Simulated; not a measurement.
# CH5GaSe: Born-Oppenheimer dynamics

Aim: follow CH5GaSe for 20 steps with a Langevin thermostat (1000 K) and see how far bonds stretch and how energy moves between motion and potential.

Method: PBE/6-31G* with D4 dispersion; program: unnamed code, Gaussian basis.

## 1. The relaxed structure

The structure was relaxed beforehand with PBE0-D4 in a triple-zeta def2 set.

SMILES `[CH3][GaH][SeH]`, 8 atoms, charge 0, spin multiplicity 1.

Atoms are counted from 1 here; the program's logs count them from 0.

Bond lengths: C1–Ga2 1.960 Å, C1–H4 1.092 Å, C1–H5 1.090 Å, C1–H6 1.093 Å, Ga2–Se3 2.332 Å, Ga2–H7 1.565 Å, Se3–H8 1.469 Å. Angles: Ga2–C1–H4 110.4°, Ga2–C1–H5 111.8°, Ga2–C1–H6 109.4°, H4–C1–H5 109.2°, H4–C1–H6 107.5°, H5–C1–H6 108.5°, C1–Ga2–Se3 120.0°, C1–Ga2–H7 126.4°, Se3–Ga2–H7 113.6°, Ga2–Se3–H8 93.7°.

Geometry (Å):

```
C    -0.71523    0.83359   -0.42682
Ga    0.91058   -0.24716   -0.25015
Se    1.02018   -1.93282    1.35740
H    -0.46167    1.89192   -0.51760
H    -1.38497    0.69781    0.42234
H    -1.24676    0.54294   -1.33711
H     2.21148   -0.11674   -1.11081
H    -0.33361   -1.66954    1.86275
```

## 2. Dynamics

The input, in.yaml:

```yaml
crystal:
  periodic: [false, false, false]
  atoms:
    - {symbol: C, position_ang: [-0.715227, 0.833591, -0.426816]}
    - {symbol: Ga, position_ang: [0.910577, -0.247156, -0.250147]}
    - {symbol: Se, position_ang: [1.020176, -1.932821, 1.357405]}
    - {symbol: H, position_ang: [-0.461667, 1.891923, -0.517595]}
    - {symbol: H, position_ang: [-1.384970, 0.697808, 0.422344]}
    - {symbol: H, position_ang: [-1.246758, 0.542937, -1.337114]}
    - {symbol: H, position_ang: [2.211482, -0.116743, -1.110814]}
    - {symbol: H, position_ang: [-0.333612, -1.669539, 1.862747]}
basis:
  gaussian: {orbitals: "6-31G*"}
hamiltonian: {xc: {name: PBE}, dispersion: d4}
md: {timestep: 1 fs, n_steps: 20, ensemble: nvt_langevin, temperature: 1000, initial_velocities: maxwell_boltzmann, friction: 0.01, seed: 359}
```

Run with:

```
$ dft run in.yaml --threads 4 --pin off --events-out ev --progress --plain --max-ram 10444MiB
```

The program printed:

```text
Functional definition: PBE
  name "PBE"
  cite "Perdew, Burke & Ernzerhof, Phys. Rev. Lett. 77, 3865 (1996) doi:10.1103/PhysRevLett.77.3865"
  parent pbe
  parameter kappa = 0.804
  parameter beta = 0.06672455060314922
  exchange = pbe_x(kappa = kappa, mu = beta*pi^2/3)
  correlation = pbe_c(beta = beta)
1155 factors; their error is unknown
mean field evaluation 1: about -118805.0971 eV, gradient 5.9e1 eV
mean field evaluation 2: about -118792.4098 eV, gradient 8.9e1 eV
mean field evaluation 4: about -118812.3286 eV, gradient 4.8e0 eV
mean field evaluation 8: about -118812.3959 eV, gradient 1.1e-1 eV
mean field evaluation 16: about -118812.3393 eV, gradient 9.9e-5 eV
mean field -118812.33934265 eV, -4366.2729369464 hartree, gradient 2.8e-5 eV, S^2 0.000000; 0 other end points of the search recorded, 0 dependent functions left out
the calculation of the forces begins
reference -118812.33938436 eV, -4366.2729384792 hartree; 38, 38 occupied and 57, 57 virtual orbitals, 1155 factors
md step     0: t =     0.00 fs  T =   875.0 K  F+E_penalty+E_count = -118812.49656176 eV  E_kin = 0.904820 eV  (26 SCF iters)
these checks for a lower state are left out or cut short: starts, cluster_reference, orbital_swaps, neighbouring_geometries, increment
1155 factors; their error is unknown
mean field -118812.30284297 eV, -4366.2715956078 hartree, gradient 1.7e-5 eV, S^2 0.000000; 0 other end points of the search recorded, 0 dependent functions left out
the calculation of the forces begins
reference -118812.30288480 eV, -4366.2715971449 hartree; 38, 38 occupied and 57, 57 virtual orbitals, 1155 factors
md step     1: t =     1.00 fs  T =   853.9 K  F+E_penalty+E_count = -118812.46060454 eV  E_kin = 0.882999 eV  (28 SCF iters, 3 dispersion substeps)
these checks for a lower state are left out or cut short: starts, cluster_reference, orbital_swaps, neighbouring_geometries, increment
1155 factors; their error is unknown
mean field evaluation 32: about -118812.1803 eV, gradient 1.9e-5 eV
mean field -118812.18033267 eV, -4366.2670934372 hartree, gradient 1.9e-5 eV, S^2 0.000000; 0 other end points of the search recorded, 0 dependent functions left out
the calculation of the forces begins
reference -118812.18037464 eV, -4366.2670949798 hartree; 38, 38 occupied and 57, 57 virtual orbitals, 1155 factors
md step     2: t =     2.00 fs  T =   760.0 K  F+E_penalty+E_count = -118812.33865289 eV  E_kin = 0.785859 eV  (29 SCF iters, 3 dispersion substeps)
these checks for a lower state are left out or cut short: starts, cluster_reference, orbital_swaps, neighbouring_geometries, increment
1155 factors; their error is unknown
mean field -118812.05115166 eV, -4366.2623461228 hartree, gradient 2.1e-5 eV, S^2 0.000000; 0 other end points of the search recorded, 0 dependent functions left out
the calculation of the forces begins
reference -118812.05119378 eV, -4366.2623476707 hartree; 38, 38 occupied and 57, 57 virtual orbitals, 1155 factors
md step     3: t =     3.00 fs  T =   718.1 K  F+E_penalty+E_count = -118812.20997588 eV  E_kin = 0.742569 eV  (28 SCF iters, 3 dispersion substeps)
these checks for a lower state are left out or cut short: starts, cluster_reference, orbital_swaps, neighbouring_geometries, increment
1155 factors; their error is unknown
mean field -118811.97183547 eV, -4366.2594313066 hartree, gradient 2.2e-5 eV, S^2 0.000000; 0 other end points of the search recorded, 0 dependent functions left out
the calculation of the forces begins
reference -118811.97187772 eV, -4366.2594328593 hartree; 38, 38 occupied and 57, 57 virtual orbitals, 1155 factors
md step     4: t =     4.00 fs  T =   699.7 K  F+E_penalty+E_count = -118812.13098147 eV  E_kin = 0.723505 eV  (29 SCF iters, 3 dispersion substeps)
these checks for a lower state are left out or cut short: starts, cluster_reference, orbital_swaps, neighbouring_geometries, increment
1155 factors; their error is unknown
mean field -118811.96272241 eV, -4366.2590964079 hartree, gradient 2.0e-5 eV, S^2 0.000000; 0 other end points of the search recorded, 0 dependent functions left out
the calculation of the forces begins
reference -118811.96276479 eV, -4366.2590979653 hartree; 38, 38 occupied and 57, 57 virtual orbitals, 1155 factors
md step     5: t =     5.00 fs  T =   651.2 K  F+E_penalty+E_count = -118812.12196347 eV  E_kin = 0.673406 eV  (29 SCF iters, 3 dispersion substeps)
these checks for a lower state are left out or cut short: starts, cluster_reference, orbital_swaps, neighbouring_geometries, increment
1155 factors; their error is unknown
mean field -118811.98028117 eV, -4366.2597416802 hartree, gradient 1.8e-5 eV, S^2 0.000000; 0 other end points of the search recorded, 0 dependent functions left out
the calculation of the forces begins
reference -118811.98032367 eV, -4366.2597432422 hartree; 38, 38 occupied and 57, 57 virtual orbitals, 1155 factors
md step     6: t =     6.00 fs  T =   604.8 K  F+E_penalty+E_count = -118812.13953525 eV  E_kin = 0.625370 eV  (29 SCF iters, 3 dispersion substeps)
these checks for a lower state are left out or cut short: starts, cluster_reference, orbital_swaps, neighbouring_geometries, increment
1155 factors; their error is unknown
mean field evaluation 64: about -118811.9569 eV, gradient 6.1e-5 eV
mean field -118811.95692724 eV, -4366.2588834391 hartree, gradient 1.6e-5 eV, S^2 0.000000; 0 other end points of the search recorded, 0 dependent functions left out
the calculation of the forces begins
reference -118811.95696986 eV, -4366.2588850055 hartree; 38, 38 occupied and 57, 57 virtual orbitals, 1155 factors
md step     7: t =     7.00 fs  T =   592.6 K  F+E_penalty+E_count = -118812.11615824 eV  E_kin = 0.612787 eV  (29 SCF iters, 3 dispersion substeps)
these checks for a lower state are left out or cut short: starts, cluster_reference, orbital_swaps, neighbouring_geometries, increment
1155 factors; their error is unknown
mean field -118811.88126437 eV, -4366.2561028800 hartree, gradient 1.6e-5 eV, S^2 0.000000; 0 other end points of the search recorded, 0 dependent functions left out
the calculation of the forces begins
reference -118811.88130709 eV, -4366.2561044499 hartree; 38, 38 occupied and 57, 57 virtual orbitals, 1155 factors
md step     8: t =     8.00 fs  T =   520.0 K  F+E_penalty+E_count = -118812.04037342 eV  E_kin = 0.537738 eV  (30 SCF iters, 3 dispersion substeps)
these checks for a lower state are left out or cut short: starts, cluster_reference, orbital_swaps, neighbouring_geometries, increment
1155 factors; their error is unknown
mean field -118811.84476980 eV, -4366.2547617292 hartree, gradient 1.6e-5 eV, S^2 0.000000; 0 other end points of the search recorded, 0 dependent functions left out
the calculation of the forces begins
reference -118811.84481255 eV, -4366.2547633003 hartree; 38, 38 occupied and 57, 57 virtual orbitals, 1155 factors
md step     9: t =     9.00 fs  T =   571.0 K  F+E_penalty+E_count = -118812.00370965 eV  E_kin = 0.590408 eV  (30 SCF iters, 3 dispersion substeps)
these checks for a lower state are left out or cut short: starts, cluster_reference, orbital_swaps, neighbouring_geometries, increment
1155 factors; their error is unknown
mean field -118811.90557368 eV, -4366.2569962307 hartree, gradient 1.6e-5 eV, S^2 0.000000; 0 other end points of the search recorded, 0 dependent functions left out
the calculation of the forces begins
reference -118811.90561640 eV, -4366.2569978007 hartree; 38, 38 occupied and 57, 57 virtual orbitals, 1155 factors
md step    10: t =    10.00 fs  T =   728.2 K  F+E_penalty+E_count = -118812.06431715 eV  E_kin = 0.753015 eV  (29 SCF iters, 3 dispersion substeps)
these checks for a lower state are left out or cut short: starts, cluster_reference, orbital_swaps, neighbouring_geometries, increment
1155 factors; their error is unknown
mean field -118811.97385974 eV, -4366.2595056969 hartree, gradient 1.6e-5 eV, S^2 0.000000; 0 other end points of the search recorded, 0 dependent functions left out
the calculation of the forces begins
reference -118811.97390239 eV, -4366.2595072643 hartree; 38, 38 occupied and 57, 57 virtual orbitals, 1155 factors
md step    11: t =    11.00 fs  T =   718.6 K  F+E_penalty+E_count = -118812.13235286 eV  E_kin = 0.743104 eV  (29 SCF iters, 3 dispersion substeps)
these checks for a lower state are left out or cut short: starts, cluster_reference, orbital_swaps, neighbouring_geometries, increment
1155 factors; their error is unknown
mean field evaluation 96: about -118812.0037 eV, gradient 2.2e0 eV
mean field -118811.96689146 eV, -4366.2592496176 hartree, gradient 1.7e-5 eV, S^2 0.000000; 0 other end points of the search recorded, 0 dependent functions left out
the calculation of the forces begins
reference -118811.96693404 eV, -4366.2592511824 hartree; 38, 38 occupied and 57, 57 virtual orbitals, 1155 factors
md step    12: t =    12.00 fs  T =   685.9 K  F+E_penalty+E_count = -118812.12509358 eV  E_kin = 0.709296 eV  (29 SCF iters, 3 dispersion substeps)
these checks for a lower state are left out or cut short: starts, cluster_reference, orbital_swaps, neighbouring_geometries, increment
1155 factors; their error is unknown
mean field -118811.90526737 eV, -4366.2569849739 hartree, gradient 1.9e-5 eV, S^2 0.000000; 0 other end points of the search recorded, 0 dependent functions left out
the calculation of the forces begins
reference -118811.90530987 eV, -4366.2569865357 hartree; 38, 38 occupied and 57, 57 virtual orbitals, 1155 factors
md step    13: t =    13.00 fs  T =   655.0 K  F+E_penalty+E_count = -118812.06321299 eV  E_kin = 0.677338 eV  (28 SCF iters, 3 dispersion substeps)
these checks for a lower state are left out or cut short: starts, cluster_reference, orbital_swaps, neighbouring_geometries, increment
1155 factors; their error is unknown
mean field -118811.85031339 eV, -4366.2549654524 hartree, gradient 1.9e-5 eV, S^2 0.000000; 0 other end points of the search recorded, 0 dependent functions left out
the calculation of the forces begins
reference -118811.85035580 eV, -4366.2549670111 hartree; 38, 38 occupied and 57, 57 virtual orbitals, 1155 factors
md step    14: t =    14.00 fs  T =   508.5 K  F+E_penalty+E_count = -118812.00805350 eV  E_kin = 0.525818 eV  (29 SCF iters, 3 dispersion substeps)
these checks for a lower state are left out or cut short: starts, cluster_reference, orbital_swaps, neighbouring_geometries, increment
1155 factors; their error is unknown
mean field -118811.85172443 eV, -4366.2550173072 hartree, gradient 1.8e-5 eV, S^2 0.000000; 0 other end points of the search recorded, 0 dependent functions left out
the calculation of the forces begins
reference -118811.85176677 eV, -4366.2550188630 hartree; 38, 38 occupied and 57, 57 virtual orbitals, 1155 factors
md step    15: t =    15.00 fs  T =   493.1 K  F+E_penalty+E_count = -118812.00921436 eV  E_kin = 0.509884 eV  (29 SCF iters, 3 dispersion substeps)
these checks for a lower state are left out or cut short: starts, cluster_reference, orbital_swaps, neighbouring_geometries, increment
1155 factors; their error is unknown
mean field evaluation 128: about -118811.9049 eV, gradient 6.8e-4 eV
mean field -118811.90489465 eV, -4366.2569712766 hartree, gradient 1.7e-5 eV, S^2 0.000000; 0 other end points of the search recorded, 0 dependent functions left out
the calculation of the forces begins
reference -118811.90493690 eV, -4366.2569728293 hartree; 38, 38 occupied and 57, 57 virtual orbitals, 1155 factors
md step    16: t =    16.00 fs  T =   461.3 K  F+E_penalty+E_count = -118812.06209669 eV  E_kin = 0.477064 eV  (29 SCF iters, 3 dispersion substeps)
these checks for a lower state are left out or cut short: starts, cluster_reference, orbital_swaps, neighbouring_geometries, increment
1155 factors; their error is unknown
mean field -118811.95834640 eV, -4366.2589355924 hartree, gradient 1.7e-5 eV, S^2 0.000000; 0 other end points of the search recorded, 0 dependent functions left out
the calculation of the forces begins
reference -118811.95838854 eV, -4366.2589371408 hartree; 38, 38 occupied and 57, 57 virtual orbitals, 1155 factors
md step    17: t =    17.00 fs  T =   507.3 K  F+E_penalty+E_count = -118812.11525666 eV  E_kin = 0.524566 eV  (28 SCF iters, 3 dispersion substeps)
these checks for a lower state are left out or cut short: starts, cluster_reference, orbital_swaps, neighbouring_geometries, increment
1155 factors; their error is unknown
mean field -118811.95626332 eV, -4366.2588590404 hartree, gradient 1.7e-5 eV, S^2 0.000000; 0 other end points of the search recorded, 0 dependent functions left out
the calculation of the forces begins
reference -118811.95630531 eV, -4366.2588605837 hartree; 38, 38 occupied and 57, 57 virtual orbitals, 1155 factors
1155 factors; their error is unknown
mean field evaluation 160: about -118811.9563 eV, gradient 2.9e-3 eV
mean field -118811.95626332 eV, -4366.2588590404 hartree, gradient 1.7e-5 eV, S^2 0.000000; 1 other end points of the search recorded, 0 dependent functions left out
the calculation of the forces begins
reference -118811.95630531 eV, -4366.2588605837 hartree; 38, 38 occupied and 57, 57 virtual orbitals, 1155 factors
md step    18: t =    18.00 fs  T =   566.8 K  F+E_penalty+E_count = -118812.11287403 eV  E_kin = 0.586086 eV  (29 SCF iters, 3 dispersion substeps)
these checks for a lower state are left out or cut short: starts, cluster_reference, orbital_swaps, neighbouring_geometries, increment
1155 factors; their error is unknown
mean field -118811.91167657 eV, -4366.2572205077 hartree, gradient 1.7e-5 eV, S^2 0.000000; 0 other end points of the search recorded, 0 dependent functions left out
the calculation of the forces begins
reference -118811.91171844 eV, -4366.2572220464 hartree; 38, 38 occupied and 57, 57 virtual orbitals, 1155 factors
md step    19: t =    19.00 fs  T =   500.0 K  F+E_penalty+E_count = -118812.06803321 eV  E_kin = 0.517068 eV  (28 SCF iters, 3 dispersion substeps)
these checks for a lower state are left out or cut short: starts, cluster_reference, orbital_swaps, neighbouring_geometries, increment
1155 factors; their error is unknown
mean field -118811.92865867 eV, -4366.2578445885 hartree, gradient 1.6e-5 eV, S^2 0.000000; 0 other end points of the search recorded, 0 dependent functions left out
the calculation of the forces begins
reference -118811.92870047 eV, -4366.2578461244 hartree; 38, 38 occupied and 57, 57 virtual orbitals, 1155 factors
1155 factors; their error is unknown
mean field evaluation 192: about -118811.9286 eV, gradient 2.8e-1 eV
mean field -118811.92865867 eV, -4366.2578445885 hartree, gradient 1.6e-5 eV, S^2 0.000000; 1 other end points of the search recorded, 0 dependent functions left out
the calculation of the forces begins
reference -118811.92870047 eV, -4366.2578461244 hartree; 38, 38 occupied and 57, 57 virtual orbitals, 1155 factors
md step    20: t =    20.00 fs  T =   578.4 K  F+E_penalty+E_count = -118812.08479127 eV  E_kin = 0.598134 eV  (29 SCF iters, 3 dispersion substeps)
Total energy: -118812.08483306 eV, -4366.2635838913 hartree
Atom 0 at    -0.746825     0.632816    -0.565846 Å, force     0.991177     2.577003     0.585981 eV/Å
Atom 1 at     0.962823    -0.162712    -0.311404 Å, force     0.488939    -1.344014     0.828205 eV/Å
Atom 2 at     1.019085    -1.984389     1.404090 Å, force    -0.296337     1.071222    -0.443578 eV/Å
Atom 3 at    -0.643733     1.745282    -0.701954 Å, force     0.170161    -0.504050     0.100823 eV/Å
Atom 4 at    -1.415196     0.516633     0.237122 Å, force    -0.846459    -0.310228     1.903388 eV/Å
Atom 5 at    -1.345358     0.349181    -1.357301 Å, force    -1.037815    -1.163479    -2.589447 eV/Å
Atom 6 at     2.315750     0.164405    -1.014827 Å, force     0.184474    -0.035105    -0.092784 eV/Å
Atom 7 at    -0.218828    -1.385029     2.052880 Å, force     0.345860    -0.291349    -0.292588 eV/Å
Dipole moment:    -0.287363     0.393779    -0.225971 e Å
```

Run time: 9.5 s. Hardware: 4 threads of Intel Xeon 6975P-C, shared host.

## 3. Frames and traces

Step by step, with energies from the first frame:

```
time (fs)  T (K)  potential (meV)  Ga2–Se3 (Å)
      0.0    875              0.0        2.332
      1.0    854             36.0        2.342
      2.0    760            157.9        2.353
      3.0    718            286.6        2.364
      4.0    700            365.6        2.376
      5.0    651            374.6        2.388
      6.0    605            357.0        2.398
      7.0    593            380.4        2.408
      8.0    520            456.2        2.417
      9.0    571            492.9        2.427
     10.0    728            432.2        2.437
     11.0    719            364.2        2.446
     12.0    686            371.5        2.454
     13.0    655            433.3        2.462
     14.0    508            488.5        2.470
     15.0    493            487.3        2.476
     16.0    461            434.5        2.482
     17.0    507            381.3        2.488
     18.0    567            383.7        2.494
     19.0    500            428.5        2.499
     20.0    578            411.8        2.503
```

Positions (Å) and forces (eV/Å) at 20.0 fs:

```xyz
8

C    -0.747    0.633   -0.566    0.991    2.577    0.586
Ga    0.963   -0.163   -0.311    0.489   -1.344    0.828
Se    1.019   -1.984    1.404   -0.296    1.071   -0.444
H    -0.644    1.745   -0.702    0.170   -0.504    0.101
H    -1.415    0.517    0.237   -0.846   -0.310    1.903
H    -1.345    0.349   -1.357   -1.038   -1.163   -2.589
H     2.316    0.164   -1.015    0.184   -0.035   -0.093
H    -0.219   -1.385    2.053    0.346   -0.291   -0.293
```

## 4. What came out

| quantity | value |
| --- | --- |
| length | 20 steps of 1.0 fs |
| temperature, first and last frame | 875, 578 K |
| temperature, second half | mean 582 K, from 461 to 728 K |
| swing of the potential | 493 meV |
| range of Ga2–Se3 | 2.332 to 2.503 Å |

In words: The temperature starts at 875 K and ranges from 461 to 875 K; in so small a system it swings widely. The first value differs from the one set because the log counts other degrees of freedom than the draw of velocities did. Ga2–Se3 swings as far as any bond, by 0.17 Å; no bond breaks. A run of 20 fs gives no averages.
